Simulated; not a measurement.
**MoH (quartet): PBE, BLYP, r2SCAN, B97M-V, PBE0, B3LYP over vertical spin and charge gaps, def2-QZVPP**

How well do these functionals follow the top wave-function level for MoH (quartet) over vertical spin and charge gaps?

Program: an electronic-structure code, Gaussian basis. Level of theory: def2-QZVPP, all electrons in the functionals. These are calculated values, not measurements.

To be run: PBE, BLYP, r2SCAN, B97M-V, PBE0, B3LYP, at charge 0, quartet; charge 0, doublet; charge 0, sextet; charge 1, triplet; charge 1, quintet.

3 further runs of the same task are left out: 1 for a known fault of the program, 2 set aside as unsound or not needed. Runs told in other sessions of the task aren't counted.

## 1. The geometry

The geometry is a PBE0/def2-TZVP stationary point (not a proven minimum). No spin-orbit coupling is included. Elements past krypton take def2 core potentials.

2 atoms, charge 0, spin multiplicity 4.

Atoms are counted from 1 here; the program's logs count them from 0.

Bond lengths: Mo1–H2 1.699 Å.

No dispersion term is added; B97M-V holds VV10 nonlocal correlation. B3LYP takes the VWN-RPA correlation.

The geometry shown and the zero of energy belong to the point charge 0, quartet. The yardstick, UCCSD(T), and other wave-function levels (R restricted, U unrestricted, valence and pair active spaces) come from earlier runs.

## 2. PBE, charge 0, quartet

File in.yaml:

```yaml
crystal:
  periodic: [false, false, false]
  atoms:
    - {symbol: Mo, position_ang: [0.000000, 0.000000, 0.000000]}
    - {symbol: H, position_ang: [0.000000, 0.000000, 1.699200]}
basis:
  gaussian: {orbitals: "def2-QZVPP.json"}
magnetization: {spin_polarized: true, initial_magnetization: 3}
hamiltonian: {xc: {name: PBE}}
output: {orbitals: {seedname: orbitals}}
```

Started as:

```console
dft run in.yaml --threads 2 --pin off --events-out ev --progress --plain --max-ram 16896MiB --backend cuda --devices 0, --max-vram 18GiB
```

Output, shortened:

```text
Functional definition: PBE
  name "PBE"
  cite "Perdew, Burke & Ernzerhof, Phys. Rev. Lett. 77, 3865 (1996) doi:10.1103/PhysRevLett.77.3865"
  parent pbe
[...]
450 factors; their error is unknown
[...]
mean field -1868.83316821 eV, -68.6783521911 hartree, gradient 3.9e-6 eV, S^2 4.739210; 18 other end points of the search recorded, 0 dependent functions left out
reference -1868.83320720 eV, -68.6783536241 hartree; 9, 6 occupied and 102, 105 virtual orbitals, 450 factors
Total energy: -1868.83320720 eV, -68.6783536241 hartree
```

Wall time 9 s (1 × H100 (card shared with other runs) with 2 threads of AMD EPYC 7R13, shared host); peak host memory 0.82 GiB.

From the report: ⟨S²⟩ of the determinant 4.739 (pure quartet: 3.75). The determinant of PBE (⟨S²⟩ 4.74) is far from a pure spin state, so its energy mixes those of several spin states; that is harmless only where they are near-degenerate.

## 3. PBE, charge 0, doublet

in.yaml: that of step 2 with these lines changed.

```diff
@@ -7,3 +7,3 @@
   gaussian: {orbitals: "def2-QZVPP.json"}
-magnetization: {spin_polarized: true, initial_magnetization: 3}
+magnetization: {spin_polarized: true, initial_magnetization: 1}
 hamiltonian: {xc: {name: PBE}}
```

Same command.

Output, shortened:

```text
Functional definition: PBE
  name "PBE"
  cite "Perdew, Burke & Ernzerhof, Phys. Rev. Lett. 77, 3865 (1996) doi:10.1103/PhysRevLett.77.3865"
  parent pbe
[...]
450 factors; their error is unknown
[...]
mean field -1868.26489485 eV, -68.6574685303 hartree, gradient 2.9e-6 eV, S^2 2.731461; 18 other end points of the search recorded, 0 dependent functions left out
reference -1868.26493381 eV, -68.6574699619 hartree; 8, 7 occupied and 103, 104 virtual orbitals, 450 factors
Total energy: -1868.26493381 eV, -68.6574699619 hartree
```

It took 32 s on 1 × H100 (card shared with other runs) with 2 threads of AMD EPYC 7R13, shared host; peak host memory 0.83 GiB.

From the report: ⟨S²⟩ of the determinant 2.731 (pure doublet: 0.75). The determinant of PBE (⟨S²⟩ 2.73) is far from a pure spin state, so its energy mixes those of several spin states; that is harmless only where they are near-degenerate.

From charge 0, quartet: +54.8 kJ/mol.

## 4. PBE, charge 0, sextet

in.yaml: that of step 3 with these lines changed.

```diff
@@ -7,3 +7,3 @@
   gaussian: {orbitals: "def2-QZVPP.json"}
-magnetization: {spin_polarized: true, initial_magnetization: 1}
+magnetization: {spin_polarized: true, initial_magnetization: 5}
 hamiltonian: {xc: {name: PBE}}
```

Launched as before.

Output, shortened:

```text
Functional definition: PBE
  name "PBE"
  cite "Perdew, Burke & Ernzerhof, Phys. Rev. Lett. 77, 3865 (1996) doi:10.1103/PhysRevLett.77.3865"
  parent pbe
[...]
450 factors; their error is unknown
[...]
mean field -1869.95065220 eV, -68.7194189703 hartree, gradient 8.9e-6 eV, S^2 8.773050; 0 other end points of the search recorded, 0 dependent functions left out
reference -1869.95069766 eV, -68.7194206410 hartree; 10, 5 occupied and 101, 106 virtual orbitals, 450 factors
Total energy: -1869.95069766 eV, -68.7194206410 hartree
```

It took 1.4 s on 1 × H100 (card shared with other runs) with 2 threads of AMD EPYC 7R13, shared host; peak host memory 0.8 GiB.

From the report: ⟨S²⟩ of the determinant 8.773 (pure sextet: 8.75).

From charge 0, quartet: -107.8 kJ/mol.

## 5. PBE, charge 1, triplet

in.yaml: that of step 4 with these lines changed.

```diff
@@ -7,3 +7,4 @@
   gaussian: {orbitals: "def2-QZVPP.json"}
-magnetization: {spin_polarized: true, initial_magnetization: 5}
+total_charge: 1
+magnetization: {spin_polarized: true, initial_magnetization: 2}
 hamiltonian: {xc: {name: PBE}}
```

The command is unchanged.

Output, shortened:

```text
Functional definition: PBE
  name "PBE"
  cite "Perdew, Burke & Ernzerhof, Phys. Rev. Lett. 77, 3865 (1996) doi:10.1103/PhysRevLett.77.3865"
  parent pbe
[...]
450 factors; their error is unknown
[...]
mean field -1860.91420829 eV, -68.3873357818 hartree, gradient 1.5e-6 eV, S^2 3.007761; 9 other end points of the search recorded, 0 dependent functions left out
reference -1860.91424440 eV, -68.3873371087 hartree; 8, 6 occupied and 103, 105 virtual orbitals, 450 factors
Total energy: -1860.91424440 eV, -68.3873371087 hartree
```

It took 25 s on 1 × H100 (card shared with other runs) with 2 threads of AMD EPYC 7R13, shared host; peak host memory 0.82 GiB.

From the report: ⟨S²⟩ of the determinant 3.008 (pure triplet: 2.00). The determinant of PBE (⟨S²⟩ 3.01) is far from a pure spin state, so its energy mixes those of several spin states; that is harmless only where they are near-degenerate.

From charge 0, quartet: +764.1 kJ/mol.

## 6. PBE, charge 1, quintet

in.yaml: that of step 5 with these lines changed.

```diff
@@ -8,3 +8,3 @@
 total_charge: 1
-magnetization: {spin_polarized: true, initial_magnetization: 2}
+magnetization: {spin_polarized: true, initial_magnetization: 4}
 hamiltonian: {xc: {name: PBE}}
```

Same command.

Output, shortened:

```text
Functional definition: PBE
  name "PBE"
  cite "Perdew, Burke & Ernzerhof, Phys. Rev. Lett. 77, 3865 (1996) doi:10.1103/PhysRevLett.77.3865"
  parent pbe
[...]
450 factors; their error is unknown
[...]
mean field -1862.02297165 eV, -68.4280820838 hartree, gradient 2.1e-5 eV, S^2 6.025808; 9 other end points of the search recorded, 0 dependent functions left out
reference -1862.02301026 eV, -68.4280835025 hartree; 9, 5 occupied and 102, 106 virtual orbitals, 450 factors
Total energy: -1862.02301026 eV, -68.4280835025 hartree
```

Wall time 2.6 s (1 × H100 (card shared with other runs) with 2 threads of AMD EPYC 7R13, shared host); peak host memory 0.81 GiB.

From the report: ⟨S²⟩ of the determinant 6.026 (pure quintet: 6.00).

From charge 0, quartet: +657.1 kJ/mol.

## 7. BLYP, charge 0, quartet

File in.yaml:

```yaml
crystal:
  periodic: [false, false, false]
  atoms:
    - {symbol: Mo, position_ang: [0.000000, 0.000000, 0.000000]}
    - {symbol: H, position_ang: [0.000000, 0.000000, 1.699200]}
basis:
  gaussian: {orbitals: "def2-QZVPP.json"}
magnetization: {spin_polarized: true, initial_magnetization: 3}
hamiltonian: {xc: {name: BLYP}}
```

Launched as before.

Output, shortened:

```text
Functional definition: BLYP
  name "BLYP"
  cite "Becke, Phys. Rev. A 38, 3098 (1988) doi:10.1103/PhysRevA.38.3098"
  cite "Lee, Yang & Parr, Phys. Rev. B 37, 785 (1988) doi:10.1103/PhysRevB.37.785"
[...]
450 factors; their error is unknown
[...]
mean field -1867.68110686 eV, -68.6360147173 hartree, gradient 9.5e-6 eV, S^2 4.717237; 18 other end points of the search recorded, 0 dependent functions left out
reference -1867.68134921 eV, -68.6360236235 hartree; 9, 6 occupied and 102, 105 virtual orbitals, 450 factors
Total energy: -1867.68134921 eV, -68.6360236235 hartree
```

Wall time 7.5 s (1 × H100 (card shared with other runs) with 2 threads of AMD EPYC 7R13, shared host); peak host memory 0.82 GiB.

From the report: ⟨S²⟩ of the determinant 4.717 (pure quartet: 3.75). The determinant of BLYP (⟨S²⟩ 4.72) is far from a pure spin state, so its energy mixes those of several spin states; that is harmless only where they are near-degenerate.

## 8. BLYP, charge 0, doublet

in.yaml: that of step 7 with these lines changed.

```diff
@@ -7,3 +7,3 @@
   gaussian: {orbitals: "def2-QZVPP.json"}
-magnetization: {spin_polarized: true, initial_magnetization: 3}
+magnetization: {spin_polarized: true, initial_magnetization: 1}
 hamiltonian: {xc: {name: BLYP}}
```

Same command.

Output, shortened:

```text
Functional definition: BLYP
  name "BLYP"
  cite "Becke, Phys. Rev. A 38, 3098 (1988) doi:10.1103/PhysRevA.38.3098"
  cite "Lee, Yang & Parr, Phys. Rev. B 37, 785 (1988) doi:10.1103/PhysRevB.37.785"
[...]
450 factors; their error is unknown
[...]
mean field -1867.18316008 eV, -68.6177155107 hartree, gradient 2.4e-6 eV, S^2 2.721687; 14 other end points of the search recorded, 0 dependent functions left out
reference -1867.18340277 eV, -68.6177244296 hartree; 8, 7 occupied and 103, 104 virtual orbitals, 450 factors
Total energy: -1867.18340277 eV, -68.6177244296 hartree
```

It took 34 s on 1 × H100 (card shared with other runs) with 2 threads of AMD EPYC 7R13, shared host; peak host memory 0.83 GiB.

From the report: ⟨S²⟩ of the determinant 2.722 (pure doublet: 0.75). The determinant of BLYP (⟨S²⟩ 2.72) is far from a pure spin state, so its energy mixes those of several spin states; that is harmless only where they are near-degenerate.

From charge 0, quartet: +48.0 kJ/mol.

## 9. BLYP, charge 0, sextet

in.yaml: that of step 8 with these lines changed.

```diff
@@ -7,3 +7,3 @@
   gaussian: {orbitals: "def2-QZVPP.json"}
-magnetization: {spin_polarized: true, initial_magnetization: 1}
+magnetization: {spin_polarized: true, initial_magnetization: 5}
 hamiltonian: {xc: {name: BLYP}}
```

Launched as before.

Output, shortened:

```text
Functional definition: BLYP
  name "BLYP"
  cite "Becke, Phys. Rev. A 38, 3098 (1988) doi:10.1103/PhysRevA.38.3098"
  cite "Lee, Yang & Parr, Phys. Rev. B 37, 785 (1988) doi:10.1103/PhysRevB.37.785"
[...]
450 factors; their error is unknown
[...]
mean field -1868.53811016 eV, -68.6675090077 hartree, gradient 1.6e-5 eV, S^2 8.764741; 0 other end points of the search recorded, 0 dependent functions left out
reference -1868.53835888 eV, -68.6675181479 hartree; 10, 5 occupied and 101, 106 virtual orbitals, 450 factors
Total energy: -1868.53835888 eV, -68.6675181479 hartree
```

It took 1.4 s on 1 × H100 (card shared with other runs) with 2 threads of AMD EPYC 7R13, shared host; peak host memory 0.8 GiB.

From the report: ⟨S²⟩ of the determinant 8.765 (pure sextet: 8.75).

From charge 0, quartet: -82.7 kJ/mol.

## 10. BLYP, charge 1, triplet

in.yaml: that of step 9 with these lines changed.

```diff
@@ -7,3 +7,4 @@
   gaussian: {orbitals: "def2-QZVPP.json"}
-magnetization: {spin_polarized: true, initial_magnetization: 5}
+total_charge: 1
+magnetization: {spin_polarized: true, initial_magnetization: 2}
 hamiltonian: {xc: {name: BLYP}}
```

Launched as before.

Output, shortened:

```text
Functional definition: BLYP
  name "BLYP"
  cite "Becke, Phys. Rev. A 38, 3098 (1988) doi:10.1103/PhysRevA.38.3098"
  cite "Lee, Yang & Parr, Phys. Rev. B 37, 785 (1988) doi:10.1103/PhysRevB.37.785"
[...]
450 factors; their error is unknown
[...]
mean field -1859.93713925 eV, -68.3514291567 hartree, gradient 2.0e-6 eV, S^2 3.005689; 14 other end points of the search recorded, 0 dependent functions left out
reference -1859.93738370 eV, -68.3514381401 hartree; 8, 6 occupied and 103, 105 virtual orbitals, 450 factors
Total energy: -1859.93738370 eV, -68.3514381401 hartree
```

Run time: 14 s. Hardware: 1 × H100 (card shared with other runs) with 2 threads of AMD EPYC 7R13, shared host; peak host memory 0.81 GiB.

From the report: ⟨S²⟩ of the determinant 3.006 (pure triplet: 2.00). The determinant of BLYP (⟨S²⟩ 3.01) is far from a pure spin state, so its energy mixes those of several spin states; that is harmless only where they are near-degenerate.

From charge 0, quartet: +747.2 kJ/mol.

## 11. BLYP, charge 1, quintet

in.yaml: that of step 10 with these lines changed.

```diff
@@ -8,3 +8,3 @@
 total_charge: 1
-magnetization: {spin_polarized: true, initial_magnetization: 2}
+magnetization: {spin_polarized: true, initial_magnetization: 4}
 hamiltonian: {xc: {name: BLYP}}
```

Launched as before.

Output, shortened:

```text
Functional definition: BLYP
  name "BLYP"
  cite "Becke, Phys. Rev. A 38, 3098 (1988) doi:10.1103/PhysRevA.38.3098"
  cite "Lee, Yang & Parr, Phys. Rev. B 37, 785 (1988) doi:10.1103/PhysRevB.37.785"
[...]
450 factors; their error is unknown
[...]
mean field -1860.80152003 eV, -68.3831945646 hartree, gradient 2.4e-5 eV, S^2 6.019828; 10 other end points of the search recorded, 0 dependent functions left out
reference -1860.80176664 eV, -68.3832036272 hartree; 9, 5 occupied and 102, 106 virtual orbitals, 450 factors
Total energy: -1860.80176664 eV, -68.3832036272 hartree
```

It took 2.2 s on 1 × H100 (card shared with other runs) with 2 threads of AMD EPYC 7R13, shared host; peak host memory 0.81 GiB.

From the report: ⟨S²⟩ of the determinant 6.020 (pure quintet: 6.00).

From charge 0, quartet: +663.8 kJ/mol.

## 12. r2SCAN, charge 0, quartet

File in.yaml:

```yaml
crystal:
  periodic: [false, false, false]
  atoms:
    - {symbol: Mo, position_ang: [0.000000, 0.000000, 0.000000]}
    - {symbol: H, position_ang: [0.000000, 0.000000, 1.699200]}
basis:
  gaussian: {orbitals: "def2-QZVPP.json"}
magnetization: {spin_polarized: true, initial_magnetization: 3}
hamiltonian: {xc: {name: r2SCAN}}
```

Launched as before.

Output, shortened:

```text
Functional definition: r2SCAN
  name "r2SCAN"
  cite "Furness, Kaplan, Ning, Perdew & Sun, J. Phys. Chem. Lett. 11, 8208 (2020) doi:10.1021/acs.jpclett.0c02405"
  cite "Furness, Kaplan, Ning, Perdew & Sun, J. Phys. Chem. Lett. 11, 9248 (2020) doi:10.1021/acs.jpclett.0c03077"
  parent r2scan
[...]
450 factors; their error is unknown
[...]
mean field -1869.40896066 eV, -68.6995121732 hartree, gradient 5.5e-6 eV, S^2 4.748259; 20 other end points of the search recorded, 0 dependent functions left out
reference -1869.40898416 eV, -68.6995130370 hartree; 9, 6 occupied and 102, 105 virtual orbitals, 450 factors
Total energy: -1869.40898416 eV, -68.6995130370 hartree
```

Wall time 8 s (1 × H100 (card shared with other runs) with 2 threads of AMD EPYC 7R13, shared host); peak host memory 0.84 GiB.

From the report: ⟨S²⟩ of the determinant 4.748 (pure quartet: 3.75). The determinant of r2SCAN (⟨S²⟩ 4.75) is far from a pure spin state, so its energy mixes those of several spin states; that is harmless only where they are near-degenerate.

## 13. r2SCAN, charge 0, doublet

in.yaml: that of step 12 with these lines changed.

```diff
@@ -7,3 +7,3 @@
   gaussian: {orbitals: "def2-QZVPP.json"}
-magnetization: {spin_polarized: true, initial_magnetization: 3}
+magnetization: {spin_polarized: true, initial_magnetization: 1}
 hamiltonian: {xc: {name: r2SCAN}}
```

Launched as before.

Output, shortened:

```text
Functional definition: r2SCAN
  name "r2SCAN"
  cite "Furness, Kaplan, Ning, Perdew & Sun, J. Phys. Chem. Lett. 11, 8208 (2020) doi:10.1021/acs.jpclett.0c02405"
  cite "Furness, Kaplan, Ning, Perdew & Sun, J. Phys. Chem. Lett. 11, 9248 (2020) doi:10.1021/acs.jpclett.0c03077"
  parent r2scan
[...]
450 factors; their error is unknown
[...]
mean field -1868.77067773 eV, -68.6760557084 hartree, gradient 3.4e-6 eV, S^2 2.743989; 28 other end points of the search recorded, 0 dependent functions left out
reference -1868.77069962 eV, -68.6760565127 hartree; 8, 7 occupied and 103, 104 virtual orbitals, 450 factors
Total energy: -1868.77069962 eV, -68.6760565127 hartree
```

Run time: 21 s. Hardware: 1 × H100 (card shared with other runs) with 2 threads of AMD EPYC 7R13, shared host; peak host memory 0.84 GiB.

From the report: ⟨S²⟩ of the determinant 2.744 (pure doublet: 0.75). The determinant of r2SCAN (⟨S²⟩ 2.74) is far from a pure spin state, so its energy mixes those of several spin states; that is harmless only where they are near-degenerate.

From charge 0, quartet: +61.6 kJ/mol.

## 14. r2SCAN, charge 0, sextet

in.yaml: that of step 13 with these lines changed.

```diff
@@ -7,3 +7,3 @@
   gaussian: {orbitals: "def2-QZVPP.json"}
-magnetization: {spin_polarized: true, initial_magnetization: 1}
+magnetization: {spin_polarized: true, initial_magnetization: 5}
 hamiltonian: {xc: {name: r2SCAN}}
```

Same command.

Output, shortened:

```text
Functional definition: r2SCAN
  name "r2SCAN"
  cite "Furness, Kaplan, Ning, Perdew & Sun, J. Phys. Chem. Lett. 11, 8208 (2020) doi:10.1021/acs.jpclett.0c02405"
  cite "Furness, Kaplan, Ning, Perdew & Sun, J. Phys. Chem. Lett. 11, 9248 (2020) doi:10.1021/acs.jpclett.0c03077"
  parent r2scan
[...]
450 factors; their error is unknown
[...]
mean field -1870.63060322 eV, -68.7444067093 hartree, gradient 2.4e-5 eV, S^2 8.787472; 0 other end points of the search recorded, 0 dependent functions left out
reference -1870.63062452 eV, -68.7444074921 hartree; 10, 5 occupied and 101, 106 virtual orbitals, 450 factors
Total energy: -1870.63062452 eV, -68.7444074921 hartree
```

Wall time 1.7 s (1 × H100 (card shared with other runs) with 2 threads of AMD EPYC 7R13, shared host); peak host memory 0.83 GiB.

From the report: ⟨S²⟩ of the determinant 8.787 (pure sextet: 8.75).

From charge 0, quartet: -117.9 kJ/mol.

## 15. r2SCAN, charge 1, triplet

in.yaml: that of step 14 with these lines changed.

```diff
@@ -7,3 +7,4 @@
   gaussian: {orbitals: "def2-QZVPP.json"}
-magnetization: {spin_polarized: true, initial_magnetization: 5}
+total_charge: 1
+magnetization: {spin_polarized: true, initial_magnetization: 2}
 hamiltonian: {xc: {name: r2SCAN}}
```

Launched as before.

Output, shortened:

```text
Functional definition: r2SCAN
  name "r2SCAN"
  cite "Furness, Kaplan, Ning, Perdew & Sun, J. Phys. Chem. Lett. 11, 8208 (2020) doi:10.1021/acs.jpclett.0c02405"
  cite "Furness, Kaplan, Ning, Perdew & Sun, J. Phys. Chem. Lett. 11, 9248 (2020) doi:10.1021/acs.jpclett.0c03077"
  parent r2scan
[...]
450 factors; their error is unknown
[...]
mean field -1861.47429642 eV, -68.4079186408 hartree, gradient 4.6e-6 eV, S^2 3.015520; 14 other end points of the search recorded, 0 dependent functions left out
reference -1861.47431124 eV, -68.4079191855 hartree; 8, 6 occupied and 103, 105 virtual orbitals, 450 factors
Total energy: -1861.47431124 eV, -68.4079191855 hartree
```

It took 26 s on 1 × H100 (card shared with other runs) with 2 threads of AMD EPYC 7R13, shared host; peak host memory 0.84 GiB.

From the report: ⟨S²⟩ of the determinant 3.016 (pure triplet: 2.00). The determinant of r2SCAN (⟨S²⟩ 3.02) is far from a pure spin state, so its energy mixes those of several spin states; that is harmless only where they are near-degenerate.

From charge 0, quartet: +765.6 kJ/mol.

## 16. r2SCAN, charge 1, quintet

in.yaml: that of step 15 with these lines changed.

```diff
@@ -8,3 +8,3 @@
 total_charge: 1
-magnetization: {spin_polarized: true, initial_magnetization: 2}
+magnetization: {spin_polarized: true, initial_magnetization: 4}
 hamiltonian: {xc: {name: r2SCAN}}
```

Same command.

Output, shortened:

```text
Functional definition: r2SCAN
  name "r2SCAN"
  cite "Furness, Kaplan, Ning, Perdew & Sun, J. Phys. Chem. Lett. 11, 8208 (2020) doi:10.1021/acs.jpclett.0c02405"
  cite "Furness, Kaplan, Ning, Perdew & Sun, J. Phys. Chem. Lett. 11, 9248 (2020) doi:10.1021/acs.jpclett.0c03077"
  parent r2scan
[...]
450 factors; their error is unknown
[...]
mean field -1862.63894754 eV, -68.4507187801 hartree, gradient 2.4e-5 eV, S^2 6.037282; 10 other end points of the search recorded, 0 dependent functions left out
reference -1862.63896309 eV, -68.4507193515 hartree; 9, 5 occupied and 102, 106 virtual orbitals, 450 factors
Total energy: -1862.63896309 eV, -68.4507193515 hartree
```

Wall time 3.1 s (1 × H100 (card shared with other runs) with 2 threads of AMD EPYC 7R13, shared host); peak host memory 0.85 GiB.

From the report: ⟨S²⟩ of the determinant 6.037 (pure quintet: 6.00).

From charge 0, quartet: +653.2 kJ/mol.

## 17. B97M-V, charge 0, quartet

File in.yaml:

```yaml
crystal:
  periodic: [false, false, false]
  atoms:
    - {symbol: Mo, position_ang: [0.000000, 0.000000, 0.000000]}
    - {symbol: H, position_ang: [0.000000, 0.000000, 1.699200]}
basis:
  gaussian: {orbitals: "def2-QZVPP.json"}
magnetization: {spin_polarized: true, initial_magnetization: 3}
hamiltonian: {xc: {name: B97M-V}}
```

Same command.

Output, shortened:

```text
Functional definition: B97M-V
  name "B97M-V"
  cite "Mardirossian & Head-Gordon, J. Chem. Phys. 142, 074111 (2015) doi:10.1063/1.4907719"
  cite "Becke, J. Chem. Phys. 107, 8554 (1997) doi:10.1063/1.475007"
  cite "Vydrov & Van Voorhis, J. Chem. Phys. 133, 244103 (2010) doi:10.1063/1.3521275"
  # Of w^i u^j: cxij and so on, Table III.
[...]
  gx(w, u) = cx00 + cx01*u + cx02*u^2 + (cx10 + cx11*u)*w
[...]
  gos(w, u) = cos00 + cos01*u + cos03*u^3 + cos10*w + cos32*w^3*u^2
[...]
      + integral(e_c_pw_mod_opposite_spin*gos(b97_w_opposite, b97_u_opposite)) + vv10(b, c)
450 factors; their error is unknown
[...]
mean field -1868.42731361 eV, -68.6634373095 hartree, gradient 7.1e-6 eV, S^2 4.702876; 17 other end points of the search recorded, 0 dependent functions left out
reference -1868.42737171 eV, -68.6634394449 hartree; 9, 6 occupied and 102, 105 virtual orbitals, 450 factors
Total energy: -1868.42737171 eV, -68.6634394449 hartree
```

Wall time 15 s (1 × H100 (card shared with other runs) with 2 threads of AMD EPYC 7R13, shared host); peak host memory 0.88 GiB.

From the report: ⟨S²⟩ of the determinant 4.703 (pure quartet: 3.75). The determinant of B97M-V (⟨S²⟩ 4.70) is far from a pure spin state, so its energy mixes those of several spin states; that is harmless only where they are near-degenerate.

[end of part 1 of 2]
